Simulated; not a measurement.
# GaCO (doublet): inputs that go wrong

3 inputs are run for GaCO (doublet) as typed; the log has to tell whether the result can be used and what must change.

The runs use an electronic-structure code, Gaussian basis; the settings change from run to run.

29 further runs of the same task are left out: 4 for a known fault of the program, 11 that didn't finish, 14 set aside as unsound or not needed.

### Step 1. The geometry

The geometry is a PBE0/def2-TZVP stationary point (not a proven minimum) of the parent state, kept for this charge and spin. No spin-orbit coupling is included. The filled d shell of Ga may be among the frozen orbitals whatever the setting's name suggests; the logs give the count.

3 atoms, charge 0, spin multiplicity 2.

Atoms are counted from 1 here; the program's logs count them from 0.

Bond lengths: Ga1–C2 1.839 Å, C2–O3 1.161 Å. Angles: Ga1–C2–O3 180.0°.

### Step 2. Attempt 1

in.yaml

```yaml
crystal:
  periodic: [false, false, false]
  atoms:
    - {symbol: Ga, position_ang: [0.000000, 0.000000, 1.613200]}
    - {symbol: C, position_ang: [0.000000, 0.000000, -0.226200]}
    - {symbol: O, position_ang: [0.000000, 0.000000, -1.387000]}
basis:
  gaussian: {orbitals: "6-31G*"}
magnetization: {spin_polarized: false, initial_magnetization: 1}
correlation: {method: fic_mrcisd_q, electrons: outside_noble_gas, active_space: {window: {electrons: 3, orbitals: 3}, states: [{multiplicity: 2, irrep: 12, weights: [1]}]}}
```

The run is started by

```console
$ dft run in.yaml --threads 1 --pin off --events-out ev --progress --plain --max-ram 2393MiB
```

The program printed:

```text
Functional definition: HF
  name "HF"
  cite "Fock, Z. Phys. 61, 126 (1930) doi:10.1007/BF01340294"
  parent pbe
  exchange = exact_x
  correlation = 0
1020 factors; integrals over basis functions are off by at most 1.1e-7 eV
mean field evaluation 1: about -55391.1034 eV, gradient 2.4e1 eV
mean field evaluation 2: about -55391.1393 eV, gradient 2.4e1 eV
mean field evaluation 4: about -55392.4959 eV, gradient 2.6e0 eV
mean field evaluation 8: about -55392.5280 eV, gradient 3.2e-1 eV
mean field evaluation 16: about -55388.3724 eV, gradient 7.7e0 eV
mean field evaluation 32: about -55392.5293 eV, gradient 2.2e-3 eV
mean field evaluation 64: about -55380.2198 eV, gradient 3.6e1 eV
mean field -55392.52929044 eV, -2035.6379050188 hartree, gradient 6.0e-6 eV, S^2 0.750000; 5 other end points of the search recorded, 0 dependent functions left out
reference -55392.52929044 eV, -2035.6379050188 hartree; 23, 22 occupied and 42, 43 virtual orbitals, 1020 factors
Error: the irrep 12 is not accepted for these orbitals, which take A1, B1, B2, A2, or 1 to 4
```

Wall time 2.2 s (1 thread of Arm Neoverse V2, shared host).

Diagnosis: The run stopped with an error. The symmetry label isn't in the molecule's group. Cure: name an irrep that the log lists.

### Step 3. Attempt 2

in.yaml

```yaml
crystal:
  periodic: [false, false, false]
  atoms:
    - {symbol: Ga, position_ang: [0.000000, 0.050000, -0.226200]}
    - {symbol: C, position_ang: [0.000000, 0.000000, -0.226200]}
    - {symbol: O, position_ang: [0.000000, 0.000000, -1.387000]}
basis:
  gaussian: {orbitals: STO-3G}
magnetization: {spin_polarized: false, initial_magnetization: 1}
correlation: {method: ccsdt, electrons: valence}
accuracy: high
```

Launched as before.

The program printed, shortened:

```text
Functional definition: HF
  name "HF"
  cite "Fock, Z. Phys. 61, 126 (1930) doi:10.1007/BF01340294"
  parent pbe
[...]
449 factors; integrals over basis functions are off by at most 2.9e-9 eV
[...]
mean field -17328.69947120 eV, -636.8179597523 hartree, gradient 1.9e-8 eV, S^2 0.750000; 2 other end points of the search recorded, 0 dependent functions left out
[...]
determinant -17328.69947120 eV, -636.8179597523 hartree, with singles and doubles -17329.29218950 eV, -636.8397417480 hartree
determinant -17327.05749774 eV, -636.7576183405 hartree, with singles and doubles -17327.67139022 eV, -636.7801784732 hartree
11 core orbitals not correlated, not the lowest: weight in the atoms' cores, before any rotation towards them, 0.202 or more for the frozen orbitals, at most 0.137 for the correlated occupied ones
reference -17328.69947120 eV, -636.8179597523 hartree; 12, 11 occupied and 5, 6 virtual orbitals, 449 factors
second order -0.45977568 eV of doubles, -0.01510864 eV of singles
cycle   1  -0.55560949 eV  change   -8.1e-2 eV  update   2.4e-2
[...]
cycle  21  -0.59916278 eV  change    1.9e-9 eV  update   1.7e-9
Total energy: -17329.29863398 eV, -636.8399785783 hartree
```

Wall time 3.5 s (1 thread of Arm Neoverse V2, shared host).

**Diagnosis.** The run converged, which proves nothing about the input. One atom lies on top of another. The shortest distance is 0.05 Å, against 1.16 Å in the geometry of step 1. Its energy belongs to another geometry. To mend it, restore its position.

### Step 4. Attempt 3

in.yaml

```yaml
crystal:
  periodic: [false, false, false]
  atoms:
    - {symbol: Ga, position_ang: [0.000000, 0.000000, 1.613200]}
    - {symbol: C, position_ang: [0.000000, 0.000000, -0.226200]}
    - {symbol: O, position_ang: [0.000000, 0.000000, -1.387000]}
basis:
  gaussian: {orbitals: def2-SVP}
magnetization: {spin_polarized: false, initial_magnetization: 5}
correlation: {method: ccsd, electrons: outside_noble_gas, diis_vectors: 1}
scf: {omitted_lower_state_checks: [cluster_reference]}
output: {forces: true}
```

Launched as before.

The program printed, shortened:

```text
Functional definition: HF
  name "HF"
  cite "Fock, Z. Phys. 61, 126 (1930) doi:10.1007/BF01340294"
  parent pbe
[...]
591 factors; integrals over basis functions are off by at most 1.3e-3 eV
[...]
mean field -55383.51051719 eV, -2035.3064712150 hartree, gradient 3.5e-6 eV, S^2 8.750000; 12 other end points of the search recorded, 0 dependent functions left out
16 core orbitals not correlated, not the lowest: weight in the atoms' cores, before any rotation towards them, 0.989 or more for the frozen orbitals, at most 0.005 for the correlated occupied ones
reference -55383.51051719 eV, -2035.3064712150 hartree; 9, 4 occupied and 35, 40 virtual orbitals, 591 factors
second order -6.47338529 eV of doubles, -0.18666238 eV of singles
cycle   1  -7.14865480 eV  change   -4.8e-1 eV  update   6.6e-2
[...]
cycle  47  -7.41381836 eV  change   -6.1e-8 eV  update   2.6e-7
[...]
Total energy: -55390.92433555 eV, -2035.5789240146 hartree
Atom 0 at     0.000000     0.000000     1.613200 Å, force    -0.000000     0.000000     2.562214 eV/Å
Atom 1 at     0.000000     0.000000    -0.226200 Å, force     0.000000    -0.000000    15.966613 eV/Å
Atom 2 at     0.000000     0.000000    -1.387000 Å, force     0.000000     0.000000   -18.528827 eV/Å
Dipole moment:     0.000000     0.000000    -0.282820 e Å
Checks for a lower state left out: cluster_reference
```

It took 10 s on 1 thread of Arm Neoverse V2, shared host.

Diagnosis: The run converged, which proves nothing about the input. Far too many unpaired electrons are asked for. Its energy belongs to the state of multiplicity 6, not to the doublet that was meant. Fix: set initial_magnetization to that of the wanted state.

### Step 5. Summary

```csv
attempt,level,ended,cause,time
1,"MRCISD+Q(3,3)/6-31G*",stopped by an error,the symmetry label isn't in the molecule's group,2.2 s
2,CCSDT on ROHF/STO-3G,converged,one atom lies on top of another,3.5 s
3,CCSD on ROHF/def2-SVP,converged,far too many unpaired electrons are asked for,10 s
```

1 stopped by an error, 2 converged. The input that converges on a wrong geometry or spin is the dangerous one: no error points at it, so geometry and ⟨S²⟩ have to be checked.
